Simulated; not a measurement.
# LuHg: energy and pressure over a range of volumes, part 2 of 2

Aim: scale the cell of LuHg up and down at fixed shape and fractional positions, and get the equilibrium volume and bulk modulus with LAPW, PAW and all-electron datasets made for the crystal.

DFT PBE; a database cell (COD). «Crystal datasets» are all-electron PAW datasets made for this crystal.

## Step 10: Volume × 1.06, PAW

input.yaml reads:

```yaml
crystal:
  lattice:
    - [3.6777434505, 0.0, 0.0]
    - [0.0, 3.6777434505, 0.0]
    - [0.0, 0.0, 3.6777434505]
  atoms:
    - { symbol: Lu, position: [0.5, 0.5, 0.5] }
    - { symbol: Hg, position: [0.0, 0.0, 0.0] }
kpoints:
  mp_grid: { grid: [11, 11, 11] }
scf:
  occupations: { method: fermi_dirac, width: 0.08 }
hamiltonian:
  xc: pbe
  pseudopotentials: { kind: paw }
output:
  forces: true
  stress: true
  eigenvalues: true
  efg: { contact_densities: true }
```

Standard output, shortened:

```text
Lu, Hg: output.efg is read without spin–orbit coupling, which moves field gradients at and beside such atoms by some per cent and up to a factor of two; PAW files take it under magnetization.noncollinear and magnetization.spin_orbit
[...]
Pseudopotentials: kind: paw
Pseudopotential: Lu, paw, valence charge 25, recommended cutoff 420 eV (normal)
Pseudopotential: Hg, paw, valence charge 20, recommended cutoff 420 eV (normal)
Functional definition: PBE
[...]
Crystal: 2 atoms, lattice volume = 49.744 Å³
Basis set: ecut = 420 eV, 949 PW (Γ), exchange–correlation on 50×50×50 points (8 copies of the dense FFT grid, shifted against one another)
Bands: 27, of which v1, the nominal top of the filled ones, is band 23 counted from 1 (22 counted from 0)
Symmetry: 48 space group operations
Space group: Pm-3m (ITA 221), of the structure as read, at distance tolerance 3.7e-5 Å
k-points: 56 of 1331
[...]
Free energy (F): -28546.775538 eV
[...]
E sigma→0 (E₀):  -28546.761772 eV
Entropy (-TS):   -0.027533 eV (-13.767 meV/atom)
Fermi energy:    15.756233 eV
[...]
--- Forces (eV/Å), atoms counted from 1 ---
  atom   1  Lu     0.00000000    -0.00000000     0.00000000
  atom   2  Hg    -0.00000000     0.00000000     0.00000000
[...]
--- Stress (GPa, compression-positive) ---
       -1.368954       0.000000       0.000000
        0.000000      -1.368954       0.000000
        0.000000       0.000000      -1.368954
  P = ⅓ Tr σ = -1.3690 GPa (-13.690 kbar)
--- PAW observables at the nuclei: V_zz in 10²¹ V/m², potentials from the cell's mean, atoms counted from 1 ---
  atom   1  Lu V_zz =    -0.000000   η = 0.0000   by run symmetry: forbidden
            electrostatic potential = -13871.368474 V   contact ρ = 6964894.506794 e/Å³
  atom   2  Hg V_zz =    +0.000000   η = 0.0000   by run symmetry: forbidden
            electrostatic potential = -16795.122821 V   contact ρ = 14129545.697646 e/Å³
--- Band table (eV; the first three rows and the last of 56) ---
[... band rows left out ...]
[...]
```

Run time: 5 s. Hardware: 1 thread, shared host.

Read from it: pressure -1.37 GPa; no gap.

## Step 11: Volume × 1.06, crystal datasets

input.yaml, as its differences from that of step 10:

```diff
@@ -14,3 +14,3 @@
   xc: pbe
-  pseudopotentials: { kind: paw }
+  pseudopotentials: { kind: all_electron, datasets: crystal }
 output:
```

Standard output, shortened:

```text
[...]
band count auto-derived: 24 (N_el = 37.0; filled up to band 19; 23 by the electrons, moments and atoms)
Lu, Hg: output.efg is read without spin–orbit coupling, which moves field gradients at and beside such atoms by some per cent and up to a factor of two; PAW files take it under magnetization.noncollinear and magnetization.spin_orbit
[...]
Pseudopotentials: kind: all_electron
Pseudopotential: Lu, paw, valence charge 25, recommended cutoff 340 eV (normal), Koelling and Harmon's equation, gaussian nucleus
Pseudopotential: Hg, paw, valence charge 12, recommended cutoff 340 eV (normal), Koelling and Harmon's equation, gaussian nucleus
Functional definition: PBE
[...]
Crystal: 2 atoms, lattice volume = 49.744 Å³
Basis set: ecut = 340 eV, 739 PW (Γ), exchange–correlation on 48×48×48 points (8 copies of the dense FFT grid, shifted against one another)
[...]
Fermi energy:    17.987922 eV
[...]
  The terms above E_closure are by the made datasets' own strengths, without shells solved beside the bands.
--- Forces (eV/Å), atoms counted from 1 ---
  atom   1  Lu     0.00000000    -0.00000000    -0.00000000
  atom   2  Hg    -0.00000000     0.00000000     0.00000000
[...]
--- Stress (GPa, compression-positive) ---
       -1.373888       0.000000       0.000000
        0.000000      -1.373888      -0.000000
        0.000000      -0.000000      -1.373888
  P = ⅓ Tr σ = -1.3739 GPa (-13.739 kbar)
--- PAW observables at the nuclei: V_zz in 10²¹ V/m², potentials from the cell's mean, atoms counted from 1 ---
  atom   1  Lu V_zz =    -0.000000   η = 0.0000   by run symmetry: forbidden
            electrostatic potential = -13871.342680 V   contact ρ = 6961870.369026 e/Å³
  atom   2  Hg V_zz =    +0.000000   η = 0.0000   by run symmetry: forbidden
            electrostatic potential = -16795.110321 V   contact ρ = 14120823.572213 e/Å³
--- Band table (eV; the first three rows and the last of 56) ---
[... band rows left out ...]
[...]
```

Run time: 9.6 s. Hardware: 1 thread, shared host.

In short: pressure -1.37 GPa; no gap.

## Step 12: All volumes together

The rows at scale 1 come from earlier runs of the unscaled cell with the same settings.

```
          method  volume (Å³/atom)  F above the lowest (meV/atom)  pressure (GPa)
            LAPW            22.068                           56.5            8.91
            LAPW            22.995                           17.5            4.74
            LAPW            23.464                            6.2            2.95
            LAPW            23.934                            0.0            1.35
            LAPW            24.872                            0.4           -1.37
             PAW            22.068                           56.5            8.90
             PAW            22.995                           17.5            4.74
             PAW            23.464                            6.3            2.95
             PAW            23.934                            0.0            1.35
             PAW            24.872                            0.4           -1.37
crystal datasets            22.068                              –            8.91
crystal datasets            23.464                              –            2.95
crystal datasets            24.872                              –           -1.37
```

## Step 13: Summary of results

What follows sums up all 2 parts.

| quantity | value |
| --- | --- |
| equilibrium volume (LAPW) | 24.374 Å³/atom |
| bulk modulus (LAPW) | 71 GPa |
| its pressure derivative (LAPW) | 4.7 |
| equilibrium volume (PAW) | 24.374 Å³/atom |
| bulk modulus (PAW) | 71 GPa |
| its pressure derivative (PAW) | 4.7 |

**Reading.** A third-order Birch-Murnaghan fit to the LAPW pressures puts zero pressure at 24.37 Å³/atom, +3.9 % from the given cell, with a bulk modulus of 71 GPa. PAW's volume lies less than 0.01 % and its modulus -0.1 % from LAPW's. No thermal or zero-point expansion is included. Spin-orbit coupling is left out, though the cell holds Hg; in elements this heavy it can shift bands and gaps by tenths of an eV.
